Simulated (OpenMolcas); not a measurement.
# A workflow on Si2H2OF2 (SMILES F[Si]1(F)O[SiH2]1), part 3 of 3

OpenMolcas 26.06.

## 6. The energy along one coordinate at MC-PDFT[tPBE](2,2)/ANO-R1 (sfX2C, RICD fitting) (run 5)

Input file step5.inp:

```
>>> EXPORT MOLCAS_PRINT=2
>>> COPY $CurrDir/step2.RasOrb $Project.RasOrb
>>> ForEach K in (1, 2, 3, 4, 5, 6, 7, 8, 9)

&GATEWAY
 Coord=$CurrDir/point$K.xyz
 Basis=ANO-R1
 Group=NoSym
 RICD

&SEWARD

&RASSCF
 FileOrb=$Project.RasOrb
 Spin=1
 Nactel=2 0 0
 Inactive=27
 Ras2=2
 OrbListing=Nothing

&MCPDFT
 KSDFT=T:PBE
>>> EndDo
```

On the command line:

```
$ export MOLCAS_MEM=1860
$ pymolcas step5.inp > step5.log
```

The log of the run:

```text
--- Start Module: gateway ---

                                              &GATEWAY

                       available to each process: 1.9 GB of memory, 1 thread

++    Symmetry information:
      ---------------------

                    Character Table for C1

                             E
                    a        1  x, y, xy, Rz, z, xz, Ry, yz, Rx, I
--

++    Basis set information:
      ----------------------

      Basis set label: F.ANO-R...3S2P1D.

      Electronic valence basis set:
      ------------------
      Associated Effective Charge   9.000000 au
      Associated Actual Charge      9.000000 au
      Nuclear Model: Finite nucleus - Gaussian distribution
        Gaussian exponent, Xi/bohr**(-2):  5.35469E+08

      Shell  nPrim  nBasis  Cartesian Spherical Contaminant
         s      13       3        X
         p       8       2        X
         d       4       1                 X

      Basis set label: SI.ANO-R...4S3P1D.

      Electronic valence basis set:
      ------------------
      Associated Effective Charge  14.000000 au
      Associated Actual Charge     14.000000 au
      Nuclear Model: Finite nucleus - Gaussian distribution
        Gaussian exponent, Xi/bohr**(-2):  4.34677E+08

      Shell  nPrim  nBasis  Cartesian Spherical Contaminant
         s      16       4        X
         p      11       3        X
         d       7       1                 X

      Basis set label: F.ANO-R...3S2P1D.

      Electronic valence basis set:
      ------------------
      Associated Effective Charge   9.000000 au
      Associated Actual Charge      9.000000 au
      Nuclear Model: Finite nucleus - Gaussian distribution
        Gaussian exponent, Xi/bohr**(-2):  5.35469E+08

      Shell  nPrim  nBasis  Cartesian Spherical Contaminant
         s      13       3        X
         p       8       2        X
         d       4       1                 X

      Basis set label: O.ANO-R...3S2P1D.

      Electronic valence basis set:
      ------------------
      Associated Effective Charge   8.000000 au
      Associated Actual Charge      8.000000 au
      Nuclear Model: Finite nucleus - Gaussian distribution
        Gaussian exponent, Xi/bohr**(-2):  5.86314E+08

      Shell  nPrim  nBasis  Cartesian Spherical Contaminant
         s      13       3        X
         p       8       2        X
         d       4       1                 X

      Basis set label: SI.ANO-R...4S3P1D.

      Electronic valence basis set:
      ------------------
      Associated Effective Charge  14.000000 au
      Associated Actual Charge     14.000000 au
      Nuclear Model: Finite nucleus - Gaussian distribution
        Gaussian exponent, Xi/bohr**(-2):  4.34677E+08

      Shell  nPrim  nBasis  Cartesian Spherical Contaminant
         s      16       4        X
         p      11       3        X
         d       7       1                 X

      Basis set label: H.ANO-R...2S1P.

      Electronic valence basis set:
      ------------------
      Associated Effective Charge   1.000000 au
      Associated Actual Charge      1.000000 au
      Nuclear Model: Finite nucleus - Gaussian distribution
        Gaussian exponent, Xi/bohr**(-2):  2.12482E+09

      Shell  nPrim  nBasis  Cartesian Spherical Contaminant
         s       7       2        X
         p       4       1        X
--

++    Molecular structure info:
      -------------------------

                    ************************************************
                    **** Cartesian Coordinates / bohr, angstrom ****
                    ************************************************

     Center  Label                x              y              z                     x              y              z
        1      F1               0.728833      -2.935992       2.934440              0.385682      -1.553660       1.552839
        2      SI2              0.071621      -1.938859       0.529312              0.037900      -1.026000       0.280100
        3      F3              -0.366985      -4.323693      -1.207724             -0.194200      -2.288000      -0.639100
        4      O4               2.085313       0.147210      -0.608681              1.103500       0.077900      -0.322100
        5      SI5             -0.575989       2.000464      -0.439928             -0.304800       1.058600      -0.232800
        6      H6              -0.382292       4.136233       1.360603             -0.202300       2.188800       0.720000
        7      H7              -1.517072       2.896572      -2.920572             -0.802800       1.532800      -1.545500

                    ***************************************
                    *    InterNuclear Distances / bohr    *
                    ***************************************

               1 F1            2 SI2           3 F3            4 O4            5 SI5           6 H6
    1 F1       0.000000
    2 SI2      2.685301        0.000000
    3 F3       4.503783        2.982801        0.000000
    4 O4       4.888750        3.114750        5.134354        0.000000
    5 SI5      6.120255        4.108174        6.374022        3.247392        0.000000
    6 H6       7.329933        6.148481        8.841204        5.087185        2.800167        0.000000
    7 H7       8.564115        6.148743        7.509247        5.087338        2.800400        4.599233

               7 H7
    7 H7       0.000000

                    *******************************************
                    *    InterNuclear Distances / angstrom    *
                    *******************************************

[... 159 lines left out ...]
      Convergence after 33 iterations
[... 12 lines left out ...]
      conf/sym  11     Coeff  Weight
[... 14 lines left out ...]
      RASSCF energy for state  1                   -854.44855307
[... 42 lines left out ...]
      Dipole Moment (debye):
[... 120 lines left out ...]
      Wave function energy weight                0.00
[... 291 lines left out ...]
      Nuclear repulsion energy =  309.69253129
[... 89 lines left out ...]
      printout of CI-coefficients larger than  0.05 for root  1
[... 9 lines left out ...]
      *                                                    Final results                                                     *
[... 19 lines left out ...]
::    RASSCF root number  1 Total energy:   -854.47319913
[... 93 lines left out ...]
      Spin density orbitals for root   1 are written to the SPDORB.1 file
[... 117 lines left out ...]
      Total MCPDFT energy for state   1                                  -856.18141546
[... 307 lines left out ...]
      Convergence after 17 iterations
[... 12 lines left out ...]
      conf/sym  11     Coeff  Weight
[... 14 lines left out ...]
      RASSCF energy for state  1                   -854.46114796
[... 42 lines left out ...]
      Dipole Moment (debye):
[... 118 lines left out ...]
      Wave function energy weight                0.00
[... 290 lines left out ...]
      Nuclear repulsion energy =  295.74706909
[... 89 lines left out ...]
      printout of CI-coefficients larger than  0.05 for root  1
[... 9 lines left out ...]
      *                                                    Final results                                                     *
[... 19 lines left out ...]
::    RASSCF root number  1 Total energy:   -854.41940724
[... 92 lines left out ...]
      Spin density orbitals for root   1 are written to the SPDORB.1 file
[... 117 lines left out ...]
      Total MCPDFT energy for state   1                                  -856.13009565
[... 307 lines left out ...]
      Convergence after 14 iterations
[... 12 lines left out ...]
      conf/sym  11     Coeff  Weight
[... 14 lines left out ...]
      RASSCF energy for state  1                   -854.36149914
[... 42 lines left out ...]
      Dipole Moment (debye):
[... 119 lines left out ...]
      Wave function energy weight                0.00
[... 290 lines left out ...]
      Nuclear repulsion energy =  279.06551744
[... 89 lines left out ...]
      printout of CI-coefficients larger than  0.05 for root  1
[... 9 lines left out ...]
      *                                                    Final results                                                     *
[... 19 lines left out ...]
::    RASSCF root number  1 Total energy:   -854.31211009
[... 92 lines left out ...]
      Spin density orbitals for root   1 are written to the SPDORB.1 file
[... 117 lines left out ...]
      Total MCPDFT energy for state   1                                  -856.00784558
[... 307 lines left out ...]
      Convergence after 19 iterations
[... 12 lines left out ...]
      conf/sym  11     Coeff  Weight
[... 14 lines left out ...]
      RASSCF energy for state  1                   -854.28700520
[... 42 lines left out ...]
      Dipole Moment (debye):
[... 118 lines left out ...]
      Wave function energy weight                0.00
[... 290 lines left out ...]
      Nuclear repulsion energy =  263.51087861
[... 89 lines left out ...]
      printout of CI-coefficients larger than  0.05 for root  1
[... 9 lines left out ...]
      *                                                    Final results                                                     *
[... 19 lines left out ...]
::    RASSCF root number  1 Total energy:   -854.27918488
[... 92 lines left out ...]
      Spin density orbitals for root   1 are written to the SPDORB.1 file
[... 117 lines left out ...]
      Total MCPDFT energy for state   1                                  -855.94413034
[... 307 lines left out ...]
      Convergence after 10 iterations
[... 12 lines left out ...]
      conf/sym  11     Coeff  Weight
[... 14 lines left out ...]
      RASSCF energy for state  1                   -854.27783702
[... 42 lines left out ...]
      Dipole Moment (debye):
[... 35 lines left out ...]
      Atom A       Atom B       Bond Order | Atom A       Atom B       Bond Order
        SI5          H6             0.799  |   SI5          H7             0.801
      -------------------------------------------------------------------------------------
      NBO located      3.200 electrons involved in    2 bonds.
      NBO located      1.000 non-bonded electrons on atom F1
      NBO located      1.001 non-bonded electrons on atom F1
      NBO located      0.994 non-bonded electrons on atom SI2
      NBO located      1.000 non-bonded electrons on atom SI2
      NBO located      0.997 non-bonded electrons on atom SI2
      NBO located      0.999 non-bonded electrons on atom SI2
      NBO located      0.999 non-bonded electrons on atom SI2
      NBO located      1.000 non-bonded electrons on atom F3
      NBO located      1.006 non-bonded electrons on atom F3
      NBO located      0.999 non-bonded electrons on atom O4
      NBO located      1.005 non-bonded electrons on atom O4
      NBO located      0.980 non-bonded electrons on atom SI5
      NBO located      0.992 non-bonded electrons on atom SI5
      NBO located      1.000 non-bonded electrons on atom SI5
      NBO located      0.998 non-bonded electrons on atom SI5
      NBO located      0.999 non-bonded electrons on atom SI5
      The remaining   10.961 electrons are to be considered as diffuse
--

--

      Average orbitals are written to the RASORB file
      Natural orbitals for root   1 are written to the RASORB.1 file
      Spin density orbitals for root   1 are written to the SPDORB.1 file

--- Stop Module: rasscf /rc=_RC_ALL_IS_WELL_ ---
--- Module rasscf spent 4 seconds ---

--- Start Module: mcpdft ---

                                              &MCPDFT

                       available to each process: 1.9 GB of memory, 1 thread

 ###############################################################################
 ###    WARNING: Deprecation warning: KSDF should be replaced                ###
 ###    with FUNC keyword                                                    ###
 ###############################################################################

++    Wave function specifications:
      -----------------------------

      Number of closed shell electrons          54
      Number of electrons in active shells       2
      Max number of holes in RAS1 space          0
      Max nr of electrons in RAS3 space          0
      Number of inactive orbitals               27
      Number of active orbitals                  2
      Number of secondary orbitals              59
      Spin quantum number                      0.0
      State symmetry                             1
      Number of CSFs                             3
      Number of RASSCF root(s) available         1
--

++    Orbital specifications:
      -----------------------

      Symmetry species                           1
                                                 a
      Frozen orbitals                            0
      Inactive orbitals                         27
      Active orbitals                            2
      RAS1 orbitals                              0
      RAS2 orbitals                              2
      RAS3 orbitals                              0
      Secondary orbitals                        59
      Deleted orbitals                           0
      Number of basis functions                 88
--

++    MCPDFT specifications:
      ----------------------

      Cholesky decomposition                     On
      Type of calculation                        MC-PDFT
      On-Top Functional                          T:PBE
      Exchange scaling factor                    1.00
      Correlation scaling factor                 1.00
      Wave function energy weight                0.00
--

      Numerical integration parameters
      --------------------------------
      Radial quadrature type:                         MHL
      Size of radial grid:                            75
      Lebedev angular grid:                           29
      Angular grid pruned with the crowding factor:  3.00E+00
                                 and fading factor:  6.00E+00
      Screening threshold for integral computation:   1.00E-11
      Radial quadrature accuracy:                     1.00E-25
      Maximum batch size:                             128
      AO values are stored on disk

++    DFT functional specifications:
      ------------------------------
      Using Libxc version: 6.2.2
      Please cite the following reference:
      S. Lehtola, C. Steigemann, M. J.T. Oliveira, and M. A.L. Marques.,  SoftwareX 7, 1–5 (2018) doi:10.1016/j.softx.2017.11.002

      * Perdew, Burke & Ernzerhof
        - J. P. Perdew, K. Burke, and M. Ernzerhof.,  Phys. Rev. Lett. 77, 3865 (1996) doi:10.1103/PhysRevLett.77.3865
        - J. P. Perdew, K. Burke, and M. Ernzerhof.,  Phys. Rev. Lett. 78, 1396 (1997) doi:10.1103/PhysRevLett.78.1396
      * Perdew, Burke & Ernzerhof
        - J. P. Perdew, K. Burke, and M. Ernzerhof.,  Phys. Rev. Lett. 77, 3865 (1996) doi:10.1103/PhysRevLett.77.3865
        - J. P. Perdew, K. Burke, and M. Ernzerhof.,  Phys. Rev. Lett. 78, 1396 (1997) doi:10.1103/PhysRevLett.78.1396
--
   File JOBOLD not found -- use JOBIPH.
      The MO-coefficients are taken from the file:
      JOBIPH
 Reference MC-SCF energies taken from JOBIPH

++    MC-PDFT RESULTS, STATE 0001
      ---------------------------

      MCSCF reference energy                                             -854.27783702

      Integrated total density:                                                 56.000
      Integrated alpha density before functional transformation:                28.000
      Integrated  beta density before functional transformation:                28.000
      Integrated alpha density  after functional transformation:                28.996
      Integrated  beta density  after functional transformation:                27.004
      Integrated alpha tau     before functional transformation:                 0.000
      Integrated  beta tau     before functional transformation:                 0.000
      Integrated alpha tau      after functional transformation:                 0.000
      Integrated  beta tau      after functional transformation:                 0.000
      NOTE:
      Densities after transformation are intermediate quantities
      and should not be interpreted as real spin densities

      Exchange energy scaling factor                                          1.000000
      Correlation energy scaling factor                                       1.000000

      Integrated alpha exchange energy                                      -35.563560
      Integrated beta  exchange energy                                      -34.343952
      Integrated  correlation   energy                                       -1.982241

      Nuclear Repulsion energy                                            255.11416529
      CASSCF contribution energy                                         -784.05104355
      On-top energy                                                       -71.88975280

      Total MCPDFT energy for state   1                                  -855.94079635
--

::    MCPDFT root number  1 Total energy:   -855.94079635

--- Stop Module: mcpdft /rc=_RC_ALL_IS_WELL_ ---
--- Module mcpdft spent 1 second ---

>>> END FOREACH

.##################.
.# Happy landing! #.
.##################.

    Timing: Wall=145.86 User=132.39 System=11.92
```

Run time: 2.4 min. Hardware: 1 thread of AMD EPYC 7R43 (Zen 3), shared host; peak memory 0.088 GiB.

The scan, from its lowest point:

| Si2–F1 (Å) | energy (kJ/mol) |
| --- | --- |
| 1.421 | 71.0 |
| 1.578 | 0.0 |
| 1.736 | 27.7 |
| 1.973 | 134.7 |
| 2.289 | 291.7 |
| 2.683 | 455.7 |
| 3.157 | 576.3 |
| 3.788 | 623.0 |
| 4.735 | 631.7 |

## 7. Outcome

What follows sums up all 3 parts.

| quantity | value |
| --- | --- |
| run 1, HF/ANO-R0: total energy | -853.52480 Eh |
| run 1, HF/ANO-R0: dipole moment | 2.05 D |
| run 1, HF/ANO-R0: HOMO energy | -9.97 eV |
| run 1, HF/ANO-R0: LUMO energy | 1.64 eV |
| run 1, HF/ANO-R0: HOMO–LUMO gap | 11.62 eV |
| run 2, CASSCF(2,2)/ANO-R1: total energy | -854.47320 Eh |
| run 2, CASSCF(2,2)/ANO-R1: dipole moment (CASSCF density) | 3.02 D |
| run 3, CASPT2(2,2)/ANO-R1: lowest energy of the scan | -855.20046 Eh |
| run 4, SC-NEVPT2(2,2)/ANO-R1: lowest energy of the scan | -855.19688 Eh |
| run 5, MC-PDFT[tPBE](2,2)/ANO-R1: lowest energy of the scan | -856.18142 Eh |

Mulliken charges (run 1, HF/ANO-R0) run from -0.47 on O4 to +1.19 on Si2; they depend strongly on the basis.
